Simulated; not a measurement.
# InO: one candidate structure, part 2 of 2

Aim: relax InO from this start, structure listed in a database for this formula (P-6m2, No. 187), and see where it ends.

DFT r2SCAN, scalar-relativistic, plane waves, PAW.

### Step 4. The relaxation

input.yaml

```yaml
crystal:
  lattice:
    - [3.4144439904, 0.0, 0.0]
    - [-1.7072219952, 2.9569952355, 0.0]
    - [0.0, 0.0, 15.8424633542]
  atoms:
    - { symbol: In, position: [0.6666666667, 0.3333333333, 0.5893532821] }
    - { symbol: In, position: [0.6666666667, 0.3333333333, 0.4106467179] }
    - { symbol: O, position: [0.0, 0.0, 0.6381343383] }
    - { symbol: O, position: [0.0, 0.0, 0.3618656617] }
basis:
  ecutwfc: 500
kpoints:
  mp_grid: { grid: [12, 12, 2] }
hamiltonian:
  xc: r2scan
scf:
  occupations: { method: gaussian, width: 0.02 }
output:
  forces: true
  stress: true
  eigenvalues: true
relax:
  adjacent_minimum: "off"
  f_tol: 0.01
  max_steps: 80
  cell: { stress_tol: 0.05 }
```

Command:

```
$ dft run input.yaml --threads 1 --pin off --max-ram 2560MiB --backend cpu --events-out ev --progress --plain --runs-dir out
```

The program printed, cut to the lines that bear on the results:

```text
Warning: RAYON_NUM_THREADS=1 ignored (pool sized by the plan → 1); use --threads N
[...]
Pseudopotentials: kind: paw
Pseudopotential: In, paw, valence charge 13, recommended cutoff 500 eV (meta_gga), In.paw
Pseudopotential: O, paw, valence charge 6, recommended cutoff 500 eV (meta_gga), O.paw
Functional definition: r2SCAN
[...]
Crystal: 4 atoms, lattice volume = 159.953 Å³
Basis set: ecut = 500 eV, 4077 PW (Γ), exchange–correlation on 100×100×480 points (64 copies of the dense FFT grid, shifted against one another)
Bands: 23, of which v1, the nominal top of the filled ones, is band 19 counted from 1 (18 counted from 0)
Symmetry: 12 space group operations
Space group: P-6m2 (ITA 187), of the structure as read, at distance tolerance 5.4e-5 Å
k-points: 38 of 288 (time reversal used)
[...]
--- Stress (GPa, compression-positive) ---
       -0.003370      -0.000000       0.000000
       -0.000000      -0.003370      -0.000000
        0.000000      -0.000000      -0.001859
  P = ⅓ Tr σ = -0.0029 GPa (-0.029 kbar)
--- Band table (eV; the first three rows and the last of 38) ---
[... band rows left out ...]
[...]
--- Relaxed structure (3 steps of the walk, 3 accepted, 1 SCFs on fresh bases) ---
  F+E_penalty+E_count = -12360.61978537 eV   max|allowed force component| = 2.482e-3 eV/Å   (the final SCF, on the basis selected at the relaxed cell)
  cell:  # Å, volume = 159.4853 Å³
    - [3.4093384261952906, 0.0, 0.0]
    - [-1.7046692130976453, 2.952573687183579, 0.0]
    - [0.0, 0.0, 15.843450527742275]
  atoms:
    - { symbol: In, position: [0.6666666666666665, 0.3333333333333333, 0.5892489617299767] }
    - { symbol: In, position: [0.6666666666666665, 0.3333333333333333, 0.41075103827002346] }
    - { symbol: O, position: [-2.775557561562891e-17, -2.6052526852533774e-34, 0.6380607552722768] }
    - { symbol: O, position: [-2.775557561562891e-17, -8.684175617511256e-35, 0.3619392447277231] }
```

Run time: 49 s. Hardware: 1 thread of Intel Xeon 6975P-C (Granite Rapids), shared host; peak memory 0.75 GiB.

The steps of the relaxation:

| step | energy from step 1 (eV/cell) | largest force component (eV/Å) | pressure (GPa) | volume (Å³) |
| --- | --- | --- | --- | --- |
| 1 | 0.0000 | 0.0280 | -0.17 | 159.95 |
| 2 | -0.0001 | 0.0551 | 0.04 | 159.47 |
| 3 | -0.0004 | 0.0024 | 0.00 | 159.49 |
| 4 | -0.0003 | 0.0025 | 0.00 | 159.49 |

Step 1 is the start. Step 4 repeats the geometry before it on a plane-wave basis chosen anew for that cell, so its energy need not be comparable with the rows above.

|  | before | after | change |
| --- | --- | --- | --- |
| a (Å) | 3.414 | 3.409 | -0.1 % |
| b (Å) | 3.414 | 3.409 | -0.1 % |
| c (Å) | 15.842 | 15.843 | 0.0 % |
| volume (Å³/atom) | 39.99 | 39.87 | -0.3 % |
| shortest distance (Å) | 2.117 | 2.115 | -0.1 % |
| space group (0.01 Å) | P-6m2 | P-6m2 | same |

The run keeps the 12 symmetry operations of the start, so it could not have lowered the symmetry.

### Step 5. The same system, input altered

input.yaml

```yaml
crystal:
  lattice:
    - [3.4093384262, 0.0, 0.0]
    - [-1.7046692131, 2.9525736872, 0.0]
    - [0.0, 0.0, 15.8434505277]
  atoms:
    - { symbol: in, position: [0.6666666667, 0.3333333333, 0.5892489617] }
    - { symbol: In, position: [0.6666666667, 0.3333333333, 0.4107510383] }
    - { symbol: O, position: [0.0, 0.0, 0.6380607553] }
    - { symbol: O, position: [0.0, 0.0, 0.3619392447] }
basis:
  ecutwfc: 500
kpoints:
  mp_grid: { grid: [12, 12, 2] }
hamiltonian:
  xc: r2scan
scf:
  occupations: { method: gaussian, width: 0.02 }
  max_iter: 60
output:
  forces: true
  eigenvalues: true
  stress: true
```

Command:

```
$ dft run input.yaml --threads 1 --pin off --max-ram 2560MiB --backend cpu --events-out ev --progress --plain --runs-dir out
```

The program printed:

```text
Error: YAML parse error: error: line 7 column 17: `in` is not an element symbol (H … Og, case-exact)
 --> <input>:7:17
  |
5 |     - [0.0, 0.0, 15.8434505277]
6 |   atoms:
7 |     - { symbol: in, position: [0.6666666667, 0.3333333333, 0.5892489617] }
  |                 ^ `in` is not an element symbol (H … Og, case-exact)
8 |     - { symbol: In, position: [0.6666666667, 0.3333333333, 0.4107510383] }
9 |     - { symbol: O, position: [0.0, 0.0, 0.6380607553] }
  |
```

Wall time 0.02 s (1 thread of Intel Xeon 6975P-C (Granite Rapids), shared host); peak memory 0.025 GiB.

### Step 6. What went wrong

Nothing was computed: the input was turned down at the start. Its message: «line 7 column 17: `in` is not an element symbol (H … Og, case-exact)»

The element symbol can't be resolved, so no basis or potential can be found for that atom.

Fix: write the element's symbol correctly.

### Step 7. Results

What follows sums up all 2 parts. Changes of volume or cell count from the first structure of part 1.

Formation energies count from the elements, computed with the same settings in runs not shown here.

| quantity | value |
| --- | --- |
| cell | a = 3.409 Å, b = 3.409 Å, c = 15.843 Å, α = 90.00°, β = 90.00°, γ = 120.00° |
| space group | P-6m2 (No. 187) |
| volume | 39.87 Å³/atom |
| gap on the mesh | 0.72 eV |
| formation energy from the elements | -1.254 eV/atom |

What this shows: The space group stayed P-6m2, and from the first guess the volume went from 41.00 to 39.87 Å³/atom. With -1.25 eV/atom it lies under the elements, which doesn't yet make it stable against other compounds of them. The cell holds empty space of several Å, a single layer or slab in vacuum, so volume, pressure and the long edge depend on that space.

The gaps are Kohn-Sham values of a semilocal functional, not quasiparticle or optical gaps. Such gaps usually fall short of the measured ones.
